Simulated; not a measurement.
**TaRu (Pm-3m): relaxation of the ions from a Python script**

Where do the atoms of TaRu (Pm-3m) settle in the given cell? Aim: a relaxation of the ions, for TaRu (Pm-3m), run from a script.

All numbers are computed with the Python package of the program. Level of theory: DFT PBEsol, plane waves, PAW.

## 1. Starting point

It takes space group Pm-3m (No. 221, cubic). Conventional cell: a = 3.187 Å, b = 3.187 Å, c = 3.187 Å, α = 90.00°, β = 90.00°, γ = 90.00°. Ta (site symmetry m-3m) has 8 Ru at 2.76 Å as nearest neighbours. Ru (site symmetry m-3m) is surrounded by 8 Ta at 2.76 Å.

No structure file is read: the coordinates are typed or built in the script.

## 2. The code

The input, run_relax.py:

```python
# -*- coding: utf-8 -*-
'''Ionic relaxation of TaRu.'''

import dft as az
from ase import Atoms
from ase.neighborlist import neighbor_list
import matplotlib.pyplot as plt
import numpy as np


def main():
    atoms = Atoms(
        ['Ta', 'Ru'],
        scaled_positions=[
            [0.5, 0.5, 0.5],
            [0.0, 0.0, 0.0],
        ],
        cell=[
            [3.187, 0.0, 0.0],
            [0.0, 3.187, 0.0],
            [0.0, 0.0, 3.187],
        ],
        pbc=True,
    )
    crystal = az.Crystal.from_ase(atoms)

    calc = (
        crystal.calculation()
        .functional('pbesol')
        .kpoints(mesh=(6, 6, 6))
        .occupations('fermi_dirac', width=0.1)
        .relax(force_tolerance=0.02, max_steps=60, random_displacement=True, displacement_amplitude=0.05, displacement_seed=466)
        .density_of_states(energy_step=0.05, projected=True)
    )
    steps = []


    def collect(event):
        if event['event'] == 'relax_step':
            steps.append(event['data'])


    res = calc.session().plan().execute(on_event=collect)
    report = res.report
    for s in steps:
        flag = '' if s['accepted'] else '  (rejected)'
        print('step %2d  E = %.5f eV  largest force component = %.4f eV/A%s' % (s['step'], s['lagrangian_ev'], s['allowed_force_max_ev_ang'], flag))

    first, last = steps[0], steps[-1]
    symbols = [site.symbol for site in res.lattice.sites]
    print(f'energy gained {first["lagrangian_ev"] - last["lagrangian_ev"]:.4f} eV in {len(steps) - 1} steps')

    final = Atoms(symbols, positions=last['positions_ang'], cell=res.lattice.cell_ang, pbc=True)
    i, j, d = neighbor_list('ijd', final, 4.5)
    print('neighbours within 1.1 times the shortest distance of each atom (A)')
    for atom in range(len(final)):
        near = [m for m in np.argsort(d) if i[m] == atom]
        shell = [m for m in near if d[m] < 1.1 * d[near[0]]]
        print(f'{symbols[atom]}{atom} ({len(shell)}):', ', '.join(f'{symbols[j[m]]} {d[m]:.3f}' for m in shell))

    moved = np.linalg.norm(np.array(last['positions_ang']) - np.array(first['positions_ang']), axis=1)
    print('displacement by atom (A):', ' '.join(f'{s}:{d:.3f}' for s, d in zip(symbols, moved)))

    fig, (top, bottom) = plt.subplots(2, 1, sharex=True, figsize=(4.5, 4))
    top.plot([s['lagrangian_ev'] - last['lagrangian_ev'] for s in steps], 'o-')
    top.set_ylabel('E - E(final) (eV)')
    bottom.semilogy([max(s['allowed_force_max_ev_ang'], 1e-6) for s in steps], 's-')
    bottom.set(xlabel='step', ylabel='largest force (eV/A)')
    fig.tight_layout()
    fig.savefig('relax.png', dpi=100)

    print('atom   start x y z (A)              end x y z (A)')
    for symbol, a, b in zip(symbols, first['positions_ang'], last['positions_ang']):
        print(f'{symbol:3s}', ' '.join(f'{v:8.4f}' for v in a), '  ', ' '.join(f'{v:8.4f}' for v in b))

    print(f'free energy      {report["free_energy_ev"]:.5f} eV')
    print(f'per atom         {report["free_energy_ev"] / len(res.lattice.sites):.5f} eV')
    print(f'SCF iterations   {report["n_iterations"]}  (converged: {report["converged"]})')

    # first and second moments of the projected d states
    dos = res.density_of_states()
    energy = np.asarray(dos.energies_ev) - dos.fermi_ev
    window = (energy > -10) & (energy < 3)
    for index, site in enumerate(res.projected_density_of_states().sites):
        for shell in site.shells:
            if shell.l == 2:
                g = sum(np.sum(part.g_bin_mean_per_ev, axis=0) for part in shell.curves)[window]
                if g.sum() > 1e-6:
                    centre = (g * energy[window]).sum() / g.sum()
                    width = np.sqrt((g * (energy[window] - centre) ** 2).sum() / g.sum())
                    print(f'site {index} {site.species} {shell.label}: centre {centre:.3f} eV, rms width {width:.3f} eV')

    used = report['setup']
    print('cutoffs (eV):', used['ecut_ev'], used['ecutrho_ev'], ' FFT grid:', used['fft_dense'])
    print('cell volume {:.3f} A^3, {} symmetry operations'.format(used['cell_volume_ang3'], used['n_sym_ops']))


if __name__ == '__main__':
    main()
```

## 3. The input behind the calls

The package turns the script's settings into the engine's input:

```yaml
crystal:
  lattice:
    - [3.187, 0.0, 0.0]
    - [0.0, 3.187, 0.0]
    - [0.0, 0.0, 3.187]
  atoms:
    - { symbol: Ta, position: [0.5, 0.5, 0.5] }
    - { symbol: Ru, position: [0.0, 0.0, 0.0] }
kpoints:
  mp_grid:
    grid: [6, 6, 6]
hamiltonian:
  xc: pbesol
scf:
  occupations:
    method: fermi_dirac
    width: 0.1
relax:
  f_tol: 0.02
  max_steps: 60
  random_displacement:
    amplitude: 0.05
    seed: 466
output:
  dos:
    de: 0.05
    projected: true
```

## 4. Running it

Launch:

```bash
python run_relax.py
```

What it wrote:

```text
DeckWarning: basis.ecutwfc = 420 eV, auto-derived from the records' recommended cutoffs: set by Ta (normal level)
step  1  E = -15623.50241 eV  largest force component = 0.2472 eV/A
step  2  E = -15623.51924 eV  largest force component = 0.0348 eV/A
step  3  E = -15623.51960 eV  largest force component = 0.0004 eV/A
energy gained 0.0172 eV in 2 steps
neighbours within 1.1 times the shortest distance of each atom (A)
Ta0 (8): Ru 2.760, Ru 2.760, Ru 2.760, Ru 2.760, Ru 2.760, Ru 2.760, Ru 2.760, Ru 2.760
Ru1 (8): Ta 2.760, Ta 2.760, Ta 2.760, Ta 2.760, Ta 2.760, Ta 2.760, Ta 2.760, Ta 2.760
displacement by atom (A): Ta:0.043 Ru:0.043
atom   start x y z (A)              end x y z (A)
Ta    1.5818   1.5748   1.6384      1.6056   1.6014   1.6145
Ru    0.0360   0.0346  -0.0029      0.0122   0.0080   0.0209
free energy      -15623.51960 eV
per atom         -7811.75980 eV
SCF iterations   6  (converged: True)
site 0 Ta 5D: centre -0.951 eV, rms width 2.582 eV
site 1 Ru 4D: centre -2.346 eV, rms width 2.140 eV
cutoffs (eV): 420.0 1680.0  FFT grid: [24, 24, 24]
cell volume 32.370 A^3, 1 symmetry operations
```

(Warnings from the package without file and line.)

It took 14 s on 1 thread of Arm Neoverse V2, shared host; peak memory 0.51 GiB.

## 5. Size and end state of the run

The report of the run holds:

| item | value |
| --- | --- |
| SCF cycles in all | 18 |
| k-points solved | 112 |
| plane waves | 619 |
| bands | 19 |
| valence electrons | 29 |
| free energy (eV) | -15623.51960 |
| Fermi level (eV) | 20.861 |

## 6. Path of the relaxation

Relaxation path:

| step | E - E(step 1) (eV/cell) | largest force component (eV/Å) |
| --- | --- | --- |
| 1 | 0.0000 | 0.2472 |
| 2 | -0.0168 | 0.0348 |
| 3 | -0.0172 | 0.0004 |

Step 1 is the start.

## 7. The density of states that the run wrote

From dos.tsv among the run's results, states per cell in windows of 2 eV from the Fermi level (on a coarse mesh the curve is spiky, and it ends where the bands solved end):

| from | to | states |
| --- | --- | --- |
| -10 | -8 | 0.03 |
| -8 | -6 | 0.57 |
| -6 | -4 | 3.90 |
| -4 | -2 | 6.53 |
| -2 | 0 | 1.80 |
| 0 | 2 | 5.44 |
| 2 | 4 | 2.98 |
| 4 | 6 | 0.61 |
| 6 | 8 | 0.14 |

## 8. Summary of results

| quantity | value |
| --- | --- |
| free energy | -15623.5196 eV (-7811.7598 eV/atom) |
| moves of the relaxation | 2 |
| energy gained | 8.6 meV/atom |
| last largest force component | 0.0004 eV/Å |

What this shows: After 2 moves the largest shift is 0.043 Å. The script had first distorted the structure, so the gain undoes that, in part or whole. Within 0.02 Å the atoms end in space group Pm-3m, from Cm at the start. The mesh is modest for a metal, so energies can be off by several to tens of meV an atom and pressures by half a GPa or more; differences at equal mesh fare better. Projections exist only for the shells that the potentials hold, some of them semicore, and samples at single energies can miss narrow peaks. Energies along a relaxation are free energies. The first row is the displaced cell, and groups found at tight tolerances show what the force threshold leaves of the kick. Spin-orbit coupling, which matters for elements this heavy, is left out. The computed bands are complete only to about 2.3 eV above the Fermi level; beyond that the density of states is undercounted. A band centre counts only the states inside the window taken.
